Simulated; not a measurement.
# K2GeTe: a trial structure relaxed, part 2 of 3

The task: take a trial cell of K2GeTe to zero force and stress.

DFT PBE, scalar-relativistic, plane waves, PAW. The steps go on from the part before.

## Step 3: Coarse relaxation

The input, input.yaml:

```yaml
crystal:
  lattice:
    - [4.69972674, 0.0, 0.0]
    - [0.0, 4.69972674, 0.0]
    - [0.0, 0.0, 6.63206117]
  atoms:
    - { symbol: K, position: [0.5, 0.0, 0.768475] }
    - { symbol: K, position: [0.0, 0.5, 0.231525] }
    - { symbol: Ge, position: [0.5, 0.5, 0.0] }
    - { symbol: Te, position: [0.0, 0.0, 0.5] }
basis:
  ecutwfc: 420
kpoints:
  mp_grid: { grid: [4, 4, 4] }
hamiltonian:
  xc: pbe
scf:
  occupations: { method: gaussian, width: 0.1 }
  lower_state_search: "off"
output:
  forces: true
  stress: true
  eigenvalues: true
relax:
  adjacent_minimum: "off"
  f_tol: 0.04
  max_steps: 70
  cell: { stress_tol: 0.4 }
```

Command:

```bash
> dft run input.yaml --threads 1 --pin off --max-ram 2048MiB --backend cpu --events-out ev --progress --plain --runs-dir out
```

The program printed:

```text
Warning: RAYON_NUM_THREADS=1 ignored (pool sized by the plan → 1); use --threads N
Engine: dft, aarch64-unknown-linux-gnu
Pseudopotentials: kind: paw
Pseudopotential: K, paw, valence charge 9, recommended cutoff 420 eV (normal), K.paw
Pseudopotential: Ge, paw, valence charge 14, recommended cutoff 420 eV (normal), Ge.paw
Pseudopotential: Te, paw, valence charge 16, recommended cutoff 420 eV (normal), Te.paw
Functional definition: PBE
  parameter kappa = 0.804
  parameter beta = 0.06672455060314922
  exchange = pbe_x(kappa = kappa, mu = beta*pi^2/3)
  correlation = pbe_c(beta = beta)
Crystal: 4 atoms, lattice volume = 146.485 Å³
Basis set: ecut = 420 eV, 2879 PW (Γ), exchange–correlation on 64×64×90 points (8 copies of the dense FFT grid, shifted against one another)
Bands: 29, of which v1, the nominal top of the filled ones, is band 24 counted from 1 (23 counted from 0)
Symmetry: 8 space group operations
Space group: P-4m2 (ITA 115), of the structure as read, at distance tolerance 5.3e-5 Å
k-points: 18 of 64 (time reversal used)
Non-local potential: K, projectors of the file, l = 0: 3, l = 1: 2, l = 2: 2
Non-local potential: Ge, projectors of the file, l = 0: 2, l = 1: 2, l = 2: 3, l = 3: 1
Non-local potential: Te, projectors of the file, l = 0: 2, l = 1: 2, l = 2: 2, l = 3: 2
PAW form: soft (Blöchl's): semilocal exchange-correlation on the pseudo side does not see the compensation charge
PAW one-centre angular grid: K, 110 points (default); XC on 64 Gauss nodes
PAW one-centre angular grid: Ge, 590 points (default); XC on 64 Gauss nodes
PAW one-centre angular grid: Te, 590 points (default); XC on 64 Gauss nodes
Initial density: superposition of atomic densities (neutral atoms: chi_scale 0, normalization atom), corrected by the library's trained network
Initial wavefunctions: pseudopotential atomic-orbital guess
Functional: x = pbe(κ = 0.804, μ = 0.2195149727645171), c = pbe(β = 0.06672455060314922)
SCF iter   1: F=—  HF=-14346.966343 eV  |F-HF|=—  |Δ(HF+E_count)|=         —  Δρ=1.94e-3  dr2=1.09e-2  ethr=1.77e-3  ⟨swp⟩=8.7  Hψ=2615  notcnv=0
preconditioner: auto → LDOS  [metal: Δε(μ)=0.041 eV  Ē_g=11.227 eV  σ=0.100 eV  W_gap=0.22  n_scr=28 (ndim 8)  ℏωp=15.0 eV  f_vac=0.092  D(μ)=9.66/eV (n_scr^D=106)  β→1.0]
SCF iter   2: F=—  HF=-14346.964794 eV  |F-HF|=—  |Δ(HF+E_count)|=   1.55e-3  Δρ=1.07e-3  dr2=2.38e-3  ethr=2.26e-5  ⟨swp⟩=2.7  Hψ=1146  notcnv=0
SCF iter   3: F=—  HF=-14346.964583 eV  |F-HF|=—  |Δ(HF+E_count)|=   2.10e-4  Δρ=5.07e-4  dr2=7.91e-4  ethr=4.95e-6  ⟨swp⟩=2.0  Hψ=831  notcnv=0
SCF iter   4: F=—  HF=-14346.964641 eV  |F-HF|=—  |Δ(HF+E_count)|=   5.80e-5  Δρ=4.07e-4  dr2=5.14e-4  ethr=1.65e-6  ⟨swp⟩=2.4  Hψ=803  notcnv=0
SCF iter   5: F=—  HF=-14346.964547 eV  |F-HF|=—  |Δ(HF+E_count)|=   9.40e-5  Δρ=1.84e-4  dr2=9.98e-5  ethr=1.07e-6  ⟨swp⟩=2.0  Hψ=817  notcnv=0
SCF iter   6: F=—  HF=-14346.964566 eV  |F-HF|=—  |Δ(HF+E_count)|=   1.88e-5  Δρ=1.01e-4  dr2=3.53e-5  ethr=2.08e-7  ⟨swp⟩=2.0  Hψ=833  notcnv=0
SCF iter   7: F=—  HF=-14346.964562 eV  |F-HF|=—  |Δ(HF+E_count)|=   3.79e-6  Δρ=4.04e-5  dr2=5.95e-6  ethr=7.35e-8  ⟨swp⟩=2.0  Hψ=821  notcnv=0
SCF iter   8: F=—  HF=-14346.964563 eV  |F-HF|=—  |Δ(HF+E_count)|=   7.44e-7  Δρ=1.75e-5  dr2=1.65e-6  ethr=1.24e-8  ⟨swp⟩=2.0  Hψ=724  notcnv=0
SCF iter   9: F=—  HF=-14346.964563 eV  |F-HF|=—  |Δ(HF+E_count)|=   6.97e-8  Δρ=5.16e-6  dr2=1.40e-7  ethr=3.43e-9  ⟨swp⟩=2.1  Hψ=818  notcnv=0
SCF iter  10: F=-14346.964563 eV  HF=-14346.964563 eV  |F-HF|=1.55e-8  |Δ(HF+E_count)|=   3.40e-9  Δρ=2.04e-6  dr2=2.00e-8  ethr=2.08e-10  ⟨swp⟩=5.1  Hψ=1883  notcnv=0
SCF 1 converged in 10 iterations: F = -14346.964563 eV  dr2 = 2.00e-8
relax step   1: F+E_penalty+E_count = -14346.96456281 eV  Δ(F+E_penalty+E_count) = +0.000e0 eV  max|allowed force component| = 1.436e-1 eV/Å  Δτ_max = 0.0000 Å  P = +9.322 GPa  Ω = 146.485 Å³  (10 SCF iters, dr2 threshold 1.00e-7 eV, accepted)
[... from here on, the SCF cycles and remarks between the steps are left out ...]
relax step   2: F+E_penalty+E_count = -14347.91855218 eV  Δ(F+E_penalty+E_count) = -9.540e-1 eV  max|allowed force component| = 2.175e-1 eV/Å  Δτ_max = 0.0168 Å  P = +5.107 GPa  Ω = 167.964 Å³  energy of the carried Pulay correction = -1.149e-3 eV  (9 SCF iters, dr2 threshold 4.00e-7 eV, accepted)
relax step   3: F+E_penalty+E_count = -14348.46640847 eV  Δ(F+E_penalty+E_count) = -5.479e-1 eV  max|allowed force component| = 1.256e-1 eV/Å  Δτ_max = 0.0675 Å  P = +2.591 GPa  Ω = 189.839 Å³  energy of the carried Pulay correction = -2.169e-3 eV  (9 SCF iters, dr2 threshold 4.00e-7 eV, accepted)
relax step   4: F+E_penalty+E_count = -14348.72035857 eV  Δ(F+E_penalty+E_count) = -2.540e-1 eV  max|allowed force component| = 8.437e-2 eV/Å  Δτ_max = 0.0654 Å  P = +0.807 GPa  Ω = 211.725 Å³  energy of the carried Pulay correction = -3.068e-3 eV  (10 SCF iters, dr2 threshold 4.00e-7 eV, accepted)
relax step   5: F+E_penalty+E_count = -14348.76143693 eV  Δ(F+E_penalty+E_count) = -4.108e-2 eV  max|allowed force component| = 3.470e-2 eV/Å  Δτ_max = 0.0613 Å  P = -0.109 GPa  Ω = 224.157 Å³  energy of the carried Pulay correction = -3.532e-3 eV  (10 SCF iters, dr2 threshold 4.00e-7 eV, accepted)
relax step   6: F+E_penalty+E_count = -14348.86587603 eV  Δ(F+E_penalty+E_count) = -1.044e-1 eV  max|allowed force component| = 3.498e-2 eV/Å  Δτ_max = 0.0000 Å  P = +0.732 GPa  Ω = 224.157 Å³  stress off target by 9.50e-1 GPa  SCF on the basis re-selected at this cell (its energy is not comparable with the rows above)  (11 SCF iters)
relax step   7: F+E_penalty+E_count = -14348.92143455 eV  Δ(F+E_penalty+E_count) = -5.556e-2 eV  max|allowed force component| = 1.052e-2 eV/Å  Δτ_max = 0.0526 Å  P = +0.366 GPa  Ω = 234.922 Å³  energy of the carried Pulay correction = -4.959e-4 eV  (9 SCF iters, dr2 threshold 4.00e-7 eV, accepted)
relax step   8: F+E_penalty+E_count = -14348.98078379 eV  Δ(F+E_penalty+E_count) = -5.935e-2 eV  max|allowed force component| = 4.202e-3 eV/Å  Δτ_max = 0.0426 Å  P = +0.033 GPa  Ω = 241.692 Å³  energy of the carried Pulay correction = -9.412e-4 eV  (9 SCF iters, dr2 threshold 4.00e-7 eV, accepted)
relax step   9: F+E_penalty+E_count = -14349.02614004 eV  Δ(F+E_penalty+E_count) = -4.536e-2 eV  max|allowed force component| = 8.308e-3 eV/Å  Δτ_max = 0.0162 Å  P = -0.165 GPa  Ω = 241.605 Å³  energy of the carried Pulay correction = -9.391e-4 eV  (11 SCF iters, accepted)
relax step  10: F+E_penalty+E_count = -14349.07514423 eV  Δ(F+E_penalty+E_count) = -4.900e-2 eV  max|allowed force component| = 1.480e-2 eV/Å  Δτ_max = 0.0130 Å  P = -0.307 GPa  Ω = 237.874 Å³  energy of the carried Pulay correction = -6.871e-4 eV  (8 SCF iters, dr2 threshold 4.00e-7 eV, accepted)
relax step  11: F+E_penalty+E_count = -14349.13336334 eV  Δ(F+E_penalty+E_count) = -5.822e-2 eV  max|allowed force component| = 2.035e-2 eV/Å  Δτ_max = 0.0101 Å  P = -0.422 GPa  Ω = 231.580 Å³  energy of the carried Pulay correction = -3.354e-4 eV  (9 SCF iters, dr2 threshold 4.00e-7 eV, accepted)
relax step  12: F+E_penalty+E_count = -14349.20093379 eV  Δ(F+E_penalty+E_count) = -6.757e-2 eV  max|allowed force component| = 2.541e-2 eV/Å  Δτ_max = 0.0085 Å  P = -0.511 GPa  Ω = 223.445 Å³  energy of the carried Pulay correction = +3.689e-6 eV  (8 SCF iters, dr2 threshold 4.00e-7 eV, accepted)
relax step  13: F+E_penalty+E_count = -14349.27739742 eV  Δ(F+E_penalty+E_count) = -7.646e-2 eV  max|allowed force component| = 3.084e-2 eV/Å  Δτ_max = 0.0075 Å  P = -0.579 GPa  Ω = 214.024 Å³  energy of the carried Pulay correction = +2.715e-4 eV  (8 SCF iters, dr2 threshold 4.00e-7 eV, accepted)
relax step  14: F+E_penalty+E_count = -14349.36629137 eV  Δ(F+E_penalty+E_count) = -8.889e-2 eV  max|allowed force component| = 4.053e-2 eV/Å  Δτ_max = 0.0061 Å  P = -0.626 GPa  Ω = 203.759 Å³  energy of the carried Pulay correction = +4.549e-4 eV  (9 SCF iters, dr2 threshold 4.00e-7 eV, accepted)
relax step  15: F+E_penalty+E_count = -14349.48661644 eV  Δ(F+E_penalty+E_count) = -1.203e-1 eV  max|allowed force component| = 5.820e-2 eV/Å  Δτ_max = 0.0017 Å  P = -0.687 GPa  Ω = 193.034 Å³  energy of the carried Pulay correction = +5.661e-4 eV  (10 SCF iters, dr2 threshold 4.00e-7 eV, accepted)
relax step  16: F+E_penalty+E_count = -14349.67803698 eV  Δ(F+E_penalty+E_count) = -1.914e-1 eV  max|allowed force component| = 7.495e-2 eV/Å  Δτ_max = 0.0038 Å  P = -0.821 GPa  Ω = 181.990 Å³  energy of the carried Pulay correction = +6.273e-4 eV  (10 SCF iters, dr2 threshold 4.00e-7 eV, accepted)
relax step  17: F+E_penalty+E_count = -14349.94649270 eV  Δ(F+E_penalty+E_count) = -2.685e-1 eV  max|allowed force component| = 8.548e-2 eV/Å  Δτ_max = 0.0049 Å  P = -0.934 GPa  Ω = 170.539 Å³  energy of the carried Pulay correction = +6.578e-4 eV  (8 SCF iters, dr2 threshold 4.00e-7 eV, accepted)
relax step  18: F+E_penalty+E_count = -14350.24152654 eV  Δ(F+E_penalty+E_count) = -2.950e-1 eV  max|allowed force component| = 9.713e-2 eV/Å  Δτ_max = 0.0061 Å  P = -0.928 GPa  Ω = 158.849 Å³  energy of the carried Pulay correction = +6.706e-4 eV  (8 SCF iters, dr2 threshold 4.00e-7 eV, accepted)
relax step  19: F+E_penalty+E_count = -14350.48977680 eV  Δ(F+E_penalty+E_count) = -2.483e-1 eV  max|allowed force component| = 1.108e-1 eV/Å  Δτ_max = 0.0115 Å  P = -0.331 GPa  Ω = 145.713 Å³  energy of the carried Pulay correction = +6.754e-4 eV  (7 SCF iters, dr2 threshold 4.00e-7 eV, accepted)
relax step  20: F+E_penalty+E_count = -14350.51019474 eV  Δ(F+E_penalty+E_count) = -2.042e-2 eV  max|allowed force component| = 1.052e-1 eV/Å  Δτ_max = 0.0556 Å  P = +0.986 GPa  Ω = 134.159 Å³  energy of the carried Pulay correction = +6.751e-4 eV  (9 SCF iters, dr2 threshold 4.00e-7 eV, accepted)
relax step  21: F+E_penalty+E_count = -14350.46278558 eV  Δ(F+E_penalty+E_count) = +4.741e-2 eV  max|allowed force component| = 6.888e-2 eV/Å  Δτ_max = 0.1351 Å  P = -2.300 GPa  Ω = 152.822 Å³  energy of the carried Pulay correction = +6.684e-4 eV  (10 SCF iters, dr2 threshold 4.00e-7 eV, rejected (line search))
relax step  22: F+E_penalty+E_count = -14350.55896718 eV  Δ(F+E_penalty+E_count) = -4.877e-2 eV  max|allowed force component| = 1.070e-1 eV/Å  Δτ_max = 0.0566 Å  P = +0.005 GPa  Ω = 140.335 Å³  energy of the carried Pulay correction = +6.753e-4 eV  (10 SCF iters, accepted)
relax step  23: F+E_penalty+E_count = -14350.56989016 eV  Δ(F+E_penalty+E_count) = -1.092e-2 eV  max|allowed force component| = 1.068e-1 eV/Å  Δτ_max = 0.0966 Å  P = -0.084 GPa  Ω = 140.352 Å³  energy of the carried Pulay correction = +6.750e-4 eV  (6 SCF iters, dr2 threshold 4.00e-7 eV, accepted)
relax step  24: F+E_penalty+E_count = -14350.58584744 eV  Δ(F+E_penalty+E_count) = -1.596e-2 eV  max|allowed force component| = 1.093e-1 eV/Å  Δτ_max = 0.1493 Å  P = -0.028 GPa  Ω = 139.565 Å³  energy of the carried Pulay correction = +6.752e-4 eV  (7 SCF iters, dr2 threshold 4.00e-7 eV, accepted)
relax step  25: F+E_penalty+E_count = -14350.60663419 eV  Δ(F+E_penalty+E_count) = -2.079e-2 eV  max|allowed force component| = 1.071e-1 eV/Å  Δτ_max = 0.1968 Å  P = -0.011 GPa  Ω = 138.997 Å³  energy of the carried Pulay correction = +6.754e-4 eV  (7 SCF iters, dr2 threshold 4.00e-7 eV, accepted)
relax step  26: F+E_penalty+E_count = -14350.62626467 eV  Δ(F+E_penalty+E_count) = -1.963e-2 eV  max|allowed force component| = 9.998e-2 eV/Å  Δτ_max = 0.1950 Å  P = -0.009 GPa  Ω = 138.545 Å³  energy of the carried Pulay correction = +6.756e-4 eV  (7 SCF iters, dr2 threshold 4.00e-7 eV, accepted)
relax step  27: F+E_penalty+E_count = -14350.64412548 eV  Δ(F+E_penalty+E_count) = -1.786e-2 eV  max|allowed force component| = 8.904e-2 eV/Å  Δτ_max = 0.1947 Å  P = -0.006 GPa  Ω = 138.098 Å³  energy of the carried Pulay correction = +6.758e-4 eV  (7 SCF iters, dr2 threshold 4.00e-7 eV, accepted)
relax step  28: F+E_penalty+E_count = -14350.65958997 eV  Δ(F+E_penalty+E_count) = -1.546e-2 eV  max|allowed force component| = 7.466e-2 eV/Å  Δτ_max = 0.1950 Å  P = +0.002 GPa  Ω = 137.672 Å³  energy of the carried Pulay correction = +6.759e-4 eV  (7 SCF iters, dr2 threshold 4.00e-7 eV, accepted)
relax step  29: F+E_penalty+E_count = -14350.67203126 eV  Δ(F+E_penalty+E_count) = -1.244e-2 eV  max|allowed force component| = 5.739e-2 eV/Å  Δτ_max = 0.1949 Å  P = +0.006 GPa  Ω = 137.337 Å³  energy of the carried Pulay correction = +6.760e-4 eV  (6 SCF iters, dr2 threshold 3.48e-7 eV, accepted)
relax step  30: F+E_penalty+E_count = -14350.68098790 eV  Δ(F+E_penalty+E_count) = -8.957e-3 eV  max|allowed force component| = 3.788e-2 eV/Å  Δτ_max = 0.1950 Å  P = +0.012 GPa  Ω = 137.080 Å³  energy of the carried Pulay correction = +6.761e-4 eV  (7 SCF iters, dr2 threshold 2.06e-7 eV, accepted)
relax step  31: F+E_penalty+E_count = -14350.68614086 eV  Δ(F+E_penalty+E_count) = -5.153e-3 eV  max|allowed force component| = 1.699e-2 eV/Å  Δτ_max = 0.1950 Å  P = +0.016 GPa  Ω = 136.932 Å³  energy of the carried Pulay correction = +6.761e-4 eV  (9 SCF iters, accepted)
relax step  32: F+E_penalty+E_count = -14350.68740321 eV  Δ(F+E_penalty+E_count) = -1.262e-3 eV  max|allowed force component| = 3.708e-4 eV/Å  Δτ_max = 0.1577 Å  P = +0.014 GPa  Ω = 136.914 Å³  energy of the carried Pulay correction = +6.761e-4 eV  (9 SCF iters, accepted)
relax step  33: F+E_penalty+E_count = -14350.73027094 eV  Δ(F+E_penalty+E_count) = -4.287e-2 eV  max|allowed force component| = 3.671e-4 eV/Å  Δτ_max = 0.0000 Å  P = +0.566 GPa  Ω = 136.914 Å³  stress off target by 8.38e-1 GPa  SCF on the basis re-selected at this cell (its energy is not comparable with the rows above)  (8 SCF iters)
relax step  34: F+E_penalty+E_count = -14350.73922369 eV  Δ(F+E_penalty+E_count) = -8.953e-3 eV  max|allowed force component| = 6.181e-4 eV/Å  Δτ_max = 0.0094 Å  P = +0.203 GPa  Ω = 139.490 Å³  energy of the carried Pulay correction = -1.671e-4 eV  (6 SCF iters, dr2 threshold 4.00e-7 eV, accepted)
relax step  35: F+E_penalty+E_count = -14350.73938493 eV  Δ(F+E_penalty+E_count) = -1.612e-4 eV  max|allowed force component| = 6.103e-4 eV/Å  Δτ_max = 0.0000 Å  P = +0.203 GPa  Ω = 139.490 Å³  stress off target by 3.33e-1 GPa  SCF on the basis re-selected at this cell (its energy is not comparable with the rows above)  (7 SCF iters)
basis re-selected at this cell: Δ(F+E_penalty+E_count) = -1.612e-4 eV, ΔP = -0.000 GPa vs the last step (what re-selecting the basis moved, of the pressure what is left beyond the Pulay correction that the steps carried, after the strain that the cell walked since its last selection, with what the two solves' SCF thresholds leave and, on support functions, any second-order correction that the steps lacked; it is no measure of the basis error at this ecutwfc). This SCF's stress stands 3.33e-1 GPa from its target on what of the cell is left free (relax.cell.stress_tol is 4.00e-1 GPa) and its largest allowed force component is 6.10e-4 eV/Å (relax.f_tol is 4.00e-2 eV/Å): within both
SCF converged after 7 iterations
Free energy (F): -14350.739385 eV
Harris-Foulkes:  -14350.739385 eV  (|F-HF|=7.82e-11)
Internal energy: -14350.711790 eV  (E = F + TS)
E sigma→0 (E₀):  -14350.725587 eV
Entropy (-TS):   -0.027595 eV (-6.899 meV/atom)
Fermi energy:    5.081639 eV
--- Per-component energies (eV) ---
  E_band       = -689.618421
  E_kinetic    = 797.620281
  E_local      = -5289.495372  (includes V_loc(G=0)·N_el)
  E_nonlocal   = 130.146708
  E_hartree    = 2456.335427
  E_xc         = -468.537930
  E_vxc        = -496.136104  (∫ρ·V_xc dr)
  E_paw        = -8242.435074  (= ΣΔE_a)
  E_vpaw       = -744.426580  (= ΣTr[D̂ρ^β])
  E_aug_tail   = 0.000152  (compensation charges beyond the density's cutoff)
  E_ewald      = -3734.345980
  E_smearing   = -0.027595  (= −TS)
  E_closure    = -0.000000  (closes the sum)
  Σ components = -14350.739385   (vs F -14350.739385, Δ=0.00e0)
--- Forces (eV/Å), atoms counted from 1 ---
  atom   1  K      0.00000000     0.00000000     0.00061027
  atom   2  K     -0.00000000     0.00000000    -0.00061027
  atom   3  Ge     0.00000000    -0.00000000    -0.00000000
  atom   4  Te    -0.00000000    -0.00000000    -0.00000000
  max |Σ_I F_I| component: 3.44e-19 eV/Å
--- Stress (GPa, compression-positive) ---
        0.332994      -0.000000      -0.000000
       -0.000000       0.332994       0.000000
       -0.000000       0.000000      -0.057186
  P = ⅓ Tr σ = 0.2029 GPa (2.029 kbar)
--- Band table (eV; the first three rows and the last of 18) ---
  k-point 0: bands = ["-30.3182", "-30.2657", "-30.2657", "-30.2248", "-30.2196", "-25.5368", "-25.5332", "-19.6241", "-19.5628", "-19.5628", "-19.5017", "-19.4955", "-9.0603", "-9.0603", "-8.9449", "-8.9449", "-8.6432", "-8.6396", "-5.2804", "-3.3471", "3.2593", "3.2593", "4.8151", "4.8151", "7.3402", "7.7680", "7.8462", "9.1539", "10.1943"]
[... 3 lines left out ...]
--- Relaxed structure (32 steps of the walk, 31 accepted, 3 SCFs on fresh bases) ---
  F+E_penalty+E_count = -14350.73938493 eV   max|allowed force component| = 6.103e-4 eV/Å   (the final SCF, on the basis selected at the relaxed cell)
  cell:  # Å, volume = 139.4899 Å³
    - [6.607017793876219, -7.067051450217353e-33, 2.264073875057252e-16]
    - [2.303926515588346e-34, 6.607017793876219, -5.094796451938596e-33]
    - [3.1949679765378513e-16, -7.189567306195282e-33, 3.19544807894627]
  atoms:
    - { symbol: K, position: [0.5000000000000001, -5.7269012565636146e-33, 0.9990894949356337] }
    - { symbol: K, position: [9.032599521256295e-18, 0.5, 0.0009105050643666652] }
    - { symbol: Ge, position: [0.5, 0.5, -5.9506325510071114e-18] }
    - { symbol: Te, position: [3.0814879110195774e-33, -1.2498782706632577e-33, 0.5] }
```

Run time: 5.8 min. Hardware: 1 thread of Arm Neoverse V2, shared host; peak memory 0.46 GiB.

Step by step:

| step | energy from step 1 (eV/cell) | largest force component (eV/Å) | pressure (GPa) | volume (Å³) |
| --- | --- | --- | --- | --- |
| 1 | 0.0000 | 0.1436 | 9.32 | 146.49 |
| 2 | -0.9540 | 0.2175 | 5.11 | 167.96 |
| 3 | -1.5018 | 0.1256 | 2.59 | 189.84 |
| 4 | -1.7558 | 0.0844 | 0.81 | 211.72 |
| 5 | -1.7969 | 0.0347 | -0.11 | 224.16 |
| 6 | -1.9013 | 0.0350 | 0.73 | 224.16 |
| 7 | -1.9569 | 0.0105 | 0.37 | 234.92 |
| 8 | -2.0162 | 0.0042 | 0.03 | 241.69 |
| 9 | -2.0616 | 0.0083 | -0.16 | 241.61 |
| 10 | -2.1106 | 0.0148 | -0.31 | 237.87 |
| 11 | -2.1688 | 0.0203 | -0.42 | 231.58 |
| 12 | -2.2364 | 0.0254 | -0.51 | 223.45 |
| 13 | -2.3128 | 0.0308 | -0.58 | 214.02 |
| 14 | -2.4017 | 0.0405 | -0.63 | 203.76 |
| 15 | -2.5221 | 0.0582 | -0.69 | 193.03 |
| 16 | -2.7135 | 0.0749 | -0.82 | 181.99 |
| 17 | -2.9819 | 0.0855 | -0.93 | 170.54 |
| 18 | -3.2770 | 0.0971 | -0.93 | 158.85 |
| 19 | -3.5252 | 0.1108 | -0.33 | 145.71 |
| 20 | -3.5456 | 0.1052 | 0.99 | 134.16 |
| 21 | -3.4982 | 0.0689 | -2.30 | 152.82 |
| 22 | -3.5944 | 0.1070 | 0.01 | 140.34 |
| 23 | -3.6053 | 0.1068 | -0.08 | 140.35 |
| 24 | -3.6213 | 0.1093 | -0.03 | 139.57 |
| 25 | -3.6421 | 0.1071 | -0.01 | 139.00 |
| 26 | -3.6617 | 0.1000 | -0.01 | 138.54 |
| 27 | -3.6796 | 0.0890 | -0.01 | 138.10 |
| 28 | -3.6950 | 0.0747 | 0.00 | 137.67 |
| 29 | -3.7075 | 0.0574 | 0.01 | 137.34 |
| 30 | -3.7164 | 0.0379 | 0.01 | 137.08 |
| 31 | -3.7216 | 0.0170 | 0.02 | 136.93 |
| 32 | -3.7228 | 0.0004 | 0.01 | 136.91 |
| 33 | -3.7657 | 0.0004 | 0.57 | 136.91 |
| 34 | -3.7747 | 0.0006 | 0.20 | 139.49 |
| 35 | -3.7748 | 0.0006 | 0.20 | 139.49 |

Step 1 is the start. Steps 6, 33, 35 each repeat the geometry before them on a plane-wave basis chosen anew, so the energy can jump there without any move. Step 21 was tried and not accepted.

|  | before | after | change |
| --- | --- | --- | --- |
| a (Å) | 4.700 | 6.607 | +40.6 % |
| b (Å) | 4.700 | 6.607 | +40.6 % |
| c (Å) | 6.632 | 3.195 | -51.8 % |
| volume (Å³/atom) | 36.62 | 34.87 | -4.8 % |
| shortest distance (Å) | 2.807 | 3.195 | +13.8 % |
| space group (0.01 Å) | P-4m2 | P4/mmm | changed |

Forces and stress were held to the start's 8 operations: a distortion of lower symmetry was not tested.

(Continued in part 3 of 3.)
